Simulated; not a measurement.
# CH6MgO2Si: a spread of methods and bases

Aim: run CH6MgO2Si under a spread of inputs, and see what each costs and gives.

Computed with an electronic-structure code, Gaussian basis. Level: the settings change from run to run.

### 1 The geometry

The geometry comes from an earlier relaxation with PBE0-D4 in a triple-zeta def2 set; it is a stationary point, not always the lowest conformer.

SMILES `C[O][Mg][O][SiH3]`, 11 atoms, charge 0, spin multiplicity 1.

Atoms are counted from 1 here; the program's logs count them from 0.

Bond lengths: C1–O2 1.377 Å, C1–H6 1.099 Å, C1–H7 1.099 Å, C1–H8 1.099 Å, O2–Mg3 1.752 Å, Mg3–O4 1.789 Å, O4–Si5 1.611 Å, Si5–H9 1.493 Å, Si5–H10 1.493 Å, Si5–H11 1.493 Å. Angles: O2–C1–H6 111.7°, O2–C1–H7 111.7°, O2–C1–H8 111.7°, H6–C1–H7 107.2°, H6–C1–H8 107.2°, H7–C1–H8 107.2°, C1–O2–Mg3 179.8°, O2–Mg3–O4 179.9°, Mg3–O4–Si5 179.7°, O4–Si5–H9 111.4°, O4–Si5–H10 111.4°, O4–Si5–H11 111.4°, H9–Si5–H10 107.5°, H9–Si5–H11 107.5°, H10–Si5–H11 107.5°.

As a file:

```xyz
11
CH6MgO2Si
C    -3.0994    0.9991   -0.1733
O    -1.7910    0.5755   -0.1014
Mg   -0.1266    0.0377   -0.0029
O     1.5726   -0.5115    0.0958
Si    3.1036   -1.0070    0.1762
H    -3.7505    0.2328   -0.6171
H    -3.5058    1.2342    0.8206
H    -3.1996    1.9052   -0.7874
H     4.0160   -0.0758   -0.5514
H     3.5765   -1.0856    1.5900
H     3.2697   -2.3618   -0.4285
```

### 2 RPBE/6-31G

Options: D4 dispersion.

in.yaml

```yaml
crystal:
  periodic: [false, false, false]
  atoms:
    - {symbol: C, position_ang: [-3.099434, 0.999147, -0.173269]}
    - {symbol: O, position_ang: [-1.790986, 0.575460, -0.101370]}
    - {symbol: Mg, position_ang: [-0.126627, 0.037712, -0.002872]}
    - {symbol: O, position_ang: [1.572643, -0.511538, 0.095754]}
    - {symbol: Si, position_ang: [3.103617, -1.006975, 0.176175]}
    - {symbol: H, position_ang: [-3.750512, 0.232755, -0.617082]}
    - {symbol: H, position_ang: [-3.505808, 1.234249, 0.820648]}
    - {symbol: H, position_ang: [-3.199595, 1.905240, -0.787433]}
    - {symbol: H, position_ang: [4.015951, -0.075816, -0.551395]}
    - {symbol: H, position_ang: [3.576512, -1.085555, 1.589983]}
    - {symbol: H, position_ang: [3.269739, -2.361780, -0.428538]}
basis:
  gaussian: {orbitals: 6-31G}
hamiltonian: {xc: {name: RPBE}, dispersion: d4}
output: {forces: true}
```

On the command line:

```sh
> dft run in.yaml --threads 4 --pin off --events-out ev --progress --plain --max-ram 10444MiB
```

Log (excerpt; [...] marks lines left out):

```text
Functional definition: RPBE
  name "RPBE"
  cite "Hammer, Hansen & Nørskov, Phys. Rev. B 59, 7413 (1999) doi:10.1103/PhysRevB.59.7413"
  cite "Perdew, Burke & Ernzerhof, Phys. Rev. Lett. 77, 3865 (1996) doi:10.1103/PhysRevLett.77.3865"
[...]
743 factors; integrals over basis functions are off by at most 2.0e-4 eV
[...]
mean field -18548.44790579 eV, -681.6428879483 hartree, gradient 3.2e-5 eV, S^2 0.000000; 0 other end points of the search recorded, 0 dependent functions left out
[...]
reference -18548.44795756 eV, -681.6428898507 hartree; 27, 27 occupied and 38, 38 virtual orbitals, 743 factors
Total energy: -18549.09626000 eV, -681.6667145261 hartree
Atom 0 at    -3.099434     0.999147    -0.173269 Å, force    -0.820505     0.265390    -0.048154 eV/Å
Atom 1 at    -1.790986     0.575460    -0.101370 Å, force     0.965086    -0.312343     0.054570 eV/Å
Atom 2 at    -0.126627     0.037712    -0.002872 Å, force     0.256311    -0.082781     0.016743 eV/Å
Atom 3 at     1.572643    -0.511538     0.095754 Å, force    -2.993597     0.968639    -0.160484 eV/Å
Atom 4 at     3.103617    -1.006975     0.176175 Å, force     2.375839    -0.769115     0.127820 eV/Å
Atom 5 at    -3.750512     0.232755    -0.617082 Å, force    -0.316980    -0.265580    -0.170945 eV/Å
Atom 6 at    -3.505808     1.234249     0.820648 Å, force    -0.223485     0.111326     0.370723 eV/Å
Atom 7 at    -3.199595     1.905240    -0.787433 Å, force    -0.109421     0.364638    -0.235164 eV/Å
Atom 8 at     4.015951    -0.075816    -0.551395 Å, force     0.434382     0.310868    -0.262597 eV/Å
Atom 9 at     3.576512    -1.085555     1.589983 Å, force     0.272710    -0.060501     0.525227 eV/Å
Atom 10 at     3.269739    -2.361780    -0.428538 Å, force     0.159662    -0.530540    -0.217739 eV/Å
Dipole moment:    -0.294493     0.095462    -0.015686 e Å
```

Wall time 0.9 s (4 threads of Arm Neoverse V1, shared host).

Largest force 3.150 eV/Å, dipole 1.49 D.

### 3 PBE0/def2-SVP

This run has finite nuclei, D3(BJ) with three-body dispersion.

Edit in.yaml of step 2 so:

```diff
@@ -15,4 +15,4 @@
 basis:
-  gaussian: {orbitals: 6-31G}
-hamiltonian: {xc: {name: RPBE}, dispersion: d4}
+  gaussian: {orbitals: def2-SVP, nuclear_model: gaussian}
+hamiltonian: {xc: {name: PBE0}, dispersion: d3bjatm}
 output: {forces: true}
```

Launched as before.

Log (excerpt; [...] marks lines left out):

```text
Functional definition: PBE0
  name "PBE0"
  cite "Adamo & Barone, J. Chem. Phys. 110, 6158 (1999) doi:10.1063/1.478522"
  cite "Perdew, Burke & Ernzerhof, Phys. Rev. Lett. 77, 3865 (1996) doi:10.1103/PhysRevLett.77.3865"
  parent pbe
[...]
1029 factors; integrals over basis functions are off by at most 1.1e-3 eV
[...]
mean field -18533.47454381 eV, -681.0926270447 hartree, gradient 1.2e-5 eV, S^2 0.000000; 0 other end points of the search recorded, 0 dependent functions left out
[...]
reference -18533.47458023 eV, -681.0926283832 hartree; 27, 27 occupied and 81, 81 virtual orbitals, 1029 factors
Total energy: -18533.63141403 eV, -681.0983919190 hartree
Atom 0 at    -3.099434     0.999147    -0.173269 Å, force     0.460028    -0.149159     0.022816 eV/Å
Atom 1 at    -1.790986     0.575460    -0.101370 Å, force    -0.346337     0.112409    -0.016676 eV/Å
Atom 2 at    -0.126627     0.037712    -0.002872 Å, force     0.099447    -0.032255     0.005438 eV/Å
Atom 3 at     1.572643    -0.511538     0.095754 Å, force    -0.720925     0.233356    -0.038889 eV/Å
Atom 4 at     3.103617    -1.006975     0.176175 Å, force     0.691187    -0.224140     0.037947 eV/Å
Atom 5 at    -3.750512     0.232755    -0.617082 Å, force    -0.196453    -0.173103    -0.109431 eV/Å
Atom 6 at    -3.505808     1.234249     0.820648 Å, force    -0.135612     0.068931     0.238598 eV/Å
Atom 7 at    -3.199595     1.905240    -0.787433 Å, force    -0.063013     0.232016    -0.150709 eV/Å
Atom 8 at     4.015951    -0.075816    -0.551395 Å, force     0.106726     0.077956    -0.065358 eV/Å
Atom 9 at     3.576512    -1.085555     1.589983 Å, force     0.066700    -0.014365     0.130754 eV/Å
Atom 10 at     3.269739    -2.361780    -0.428538 Å, force     0.038252    -0.131647    -0.054491 eV/Å
Dipole moment:    -0.323746     0.104957    -0.016762 e Å
```

Run time: 1.4 s. Hardware: 4 threads of Arm Neoverse V1, shared host.

Largest force 0.759 eV/Å, dipole 1.64 D.

### 4 B3LYP5/cc-pVDZ

This run has multiplicity 3, atoms shaken by 0.15 Å, relativity set to none.

in.yaml

```yaml
crystal:
  periodic: [false, false, false]
  atoms:
    - {symbol: C, position_ang: [-3.228852, 1.082049, -0.112836]}
    - {symbol: O, position_ang: [-1.771624, 0.511773, 0.178805]}
    - {symbol: Mg, position_ang: [-0.226213, 0.241216, -0.018899]}
    - {symbol: O, position_ang: [1.781265, -0.559941, -0.082418]}
    - {symbol: Si, position_ang: [3.377461, -0.999976, 0.102833]}
    - {symbol: H, position_ang: [-3.581181, 0.346336, -0.754555]}
    - {symbol: H, position_ang: [-3.535683, 1.154394, 0.985221]}
    - {symbol: H, position_ang: [-3.077249, 1.971804, -0.310874]}
    - {symbol: H, position_ang: [3.992695, 0.049621, -0.383325]}
    - {symbol: H, position_ang: [3.513618, -1.090984, 1.623810]}
    - {symbol: H, position_ang: [3.261189, -2.440033, -0.156037]}
basis:
  gaussian: {orbitals: cc-pVDZ}
magnetization: {spin_polarized: true, initial_magnetization: 2}
hamiltonian: {xc: {name: B3LYP5}, pseudopotentials: {relativity: none}}
output: {forces: true}
```

Launched as before.

Log (excerpt; [...] marks lines left out):

```text
Functional definition: B3LYP5
  name "B3LYP5"
  cite "Stephens, Devlin, Chabalowski & Frisch, J. Phys. Chem. 98, 11623 (1994) doi:10.1021/j100096a001"
  cite "Becke, Phys. Rev. A 38, 3098 (1988) doi:10.1103/PhysRevA.38.3098"
  cite "Lee, Yang & Parr, Phys. Rev. B 37, 785 (1988) doi:10.1103/PhysRevB.37.785"
  cite "Vosko, Wilk & Nusair, Can. J. Phys. 58, 1200 (1980) doi:10.1139/p80-159"
[...]
989 factors; integrals over basis functions are off by at most 1.0e-3 eV
[...]
mean field -18541.64808893 eV, -681.3929992877 hartree, gradient 2.3e-7 eV, S^2 2.007874; 8 other end points of the search recorded, 0 dependent functions left out
[...]
reference -18541.64839494 eV, -681.3930105334 hartree; 28, 26 occupied and 80, 82 virtual orbitals, 989 factors
Total energy: -18541.64839494 eV, -681.3930105334 hartree
Atom 0 at    -3.228852     1.082049    -0.112836 Å, force     3.484980    -8.680118     6.950561 eV/Å
Atom 1 at    -1.771624     0.511773     0.178805 Å, force    -9.972380     2.402109    -0.012355 eV/Å
Atom 2 at    -0.226213     0.241216    -0.018899 Å, force     8.234242    -1.350815    -1.027844 eV/Å
Atom 3 at     1.781265    -0.559941    -0.082418 Å, force    -1.925385     0.405689     0.195386 eV/Å
Atom 4 at     3.377461    -0.999976     0.102833 Å, force    -2.659573    -3.114711     2.982143 eV/Å
Atom 5 at    -3.581181     0.346336    -0.754555 Å, force    -1.689479    -1.006345    -1.292617 eV/Å
Atom 6 at    -3.535683     1.154394     0.985221 Å, force    -0.877336    -0.742120    -1.337559 eV/Å
Atom 7 at    -3.077249     1.971804    -0.310874 Å, force     1.234849     9.314672    -3.398651 eV/Å
Atom 8 at     3.992695     0.049621    -0.383325 Å, force     3.172109     3.047621    -2.090560 eV/Å
Atom 9 at     3.513618    -1.090984     1.623810 Å, force     0.166740     0.251086    -0.152975 eV/Å
Atom 10 at     3.261189    -2.440033    -0.156037 Å, force     0.831232    -0.527069    -0.815529 eV/Å
Dipole moment:     0.368456    -0.159054    -0.077796 e Å
```

It took 16 s on 4 threads of Arm Neoverse V1, shared host; peak memory 0.33 GiB.

Largest force 11.653 eV/Å, dipole 1.96 D, ⟨S²⟩ 2.008.

### 5 CAM-B3LYP/cc-pVDZ

This run has atoms shaken by 0.15 Å, finite nuclei, D3(BJ) with three-body dispersion, high accuracy.

in.yaml

```yaml
crystal:
  periodic: [false, false, false]
  atoms:
    - {symbol: C, position_ang: [-3.105822, 1.087636, -0.161201]}
    - {symbol: O, position_ang: [-1.540758, 0.634972, -0.167639]}
    - {symbol: Mg, position_ang: [-0.172102, 0.047071, 0.236816]}
    - {symbol: O, position_ang: [1.657575, -0.499584, 0.159762]}
    - {symbol: Si, position_ang: [3.367495, -1.047882, 0.125735]}
    - {symbol: H, position_ang: [-3.733917, 0.414666, -0.699542]}
    - {symbol: H, position_ang: [-3.467955, 1.234338, 0.659292]}
    - {symbol: H, position_ang: [-2.954692, 1.711047, -1.165846]}
    - {symbol: H, position_ang: [3.849150, -0.171905, -0.658705]}
    - {symbol: H, position_ang: [3.649983, -0.769267, 1.306169]}
    - {symbol: H, position_ang: [3.538830, -2.306217, -0.249442]}
basis:
  gaussian: {orbitals: cc-pVDZ, nuclear_model: gaussian}
hamiltonian: {xc: {name: CAM-B3LYP}, dispersion: d3bjatm}
accuracy: high
output: {forces: true}
```

Launched as before.

Log (excerpt; [...] marks lines left out):

```text
Functional definition: CAM-B3LYP
  name "CAM-B3LYP"
  cite "Yanai, Tew & Handy, Chem. Phys. Lett. 393, 51 (2004) doi:10.1016/j.cplett.2004.06.011"
  cite "Iikura, Tsuneda, Yanai & Hirao, J. Chem. Phys. 115, 3540 (2001) doi:10.1063/1.1383587"
  cite "Becke, Phys. Rev. A 38, 3098 (1988) doi:10.1103/PhysRevA.38.3098"
  cite "Lee, Yang & Parr, Phys. Rev. B 37, 785 (1988) doi:10.1103/PhysRevB.37.785"
  cite "Vosko, Wilk & Nusair, Can. J. Phys. 58, 1200 (1980) doi:10.1139/p80-159"
[...]
  # Exact exchange under (alpha + beta erf(omega r))/r, Becke's under what is left of 1/r.
[...]
2493 factors; integrals over basis functions are off by at most 1.8e-8 eV
564 factors; integrals over basis functions are off by at most 2.2e-9 eV
[...]
mean field -18546.11013484 eV, -681.5569764504 hartree, gradient 2.2e-8 eV, S^2 0.000000; 0 other end points of the search recorded, 0 dependent functions left out
[...]
Atom 1 at    -1.540758     0.634972    -0.167639 Å, force   -12.322104     3.672075    -1.133491 eV/Å
Atom 2 at    -0.172102     0.047071     0.236816 Å, force     9.974078    -3.846993     1.759197 eV/Å
Atom 3 at     1.657575    -0.499584     0.159762 Å, force     0.461792    -0.840952    -0.074858 eV/Å
Atom 4 at     3.367495    -1.047882     0.125735 Å, force    -8.795937     0.464137    -1.515994 eV/Å
Atom 5 at    -3.733917     0.414666    -0.699542 Å, force    -0.355123    -2.135993     0.005681 eV/Å
Atom 6 at    -3.467955     1.234338     0.659292 Å, force    -3.883254     3.083492    10.241528 eV/Å
Atom 7 at    -2.954692     1.711047    -1.165846 Å, force    -0.913529     0.618671     3.065003 eV/Å
Atom 8 at     3.849150    -0.171905    -0.658705 Å, force     3.142387     3.971597    -4.167084 eV/Å
Atom 9 at     3.649983    -0.769267     1.306169 Å, force     2.560732     1.098619     7.204670 eV/Å
Atom 10 at     3.538830    -2.306217    -0.249442 Å, force     0.656084    -4.125491    -1.192925 eV/Å
Dipole moment:    -0.442872    -0.045004     0.208001 e Å
```

It took 6 s on 4 threads of Arm Neoverse V1, shared host; peak memory 0.53 GiB.

Largest force 17.176 eV/Å, dipole 2.36 D.

(Continued in part 2 of 2.)
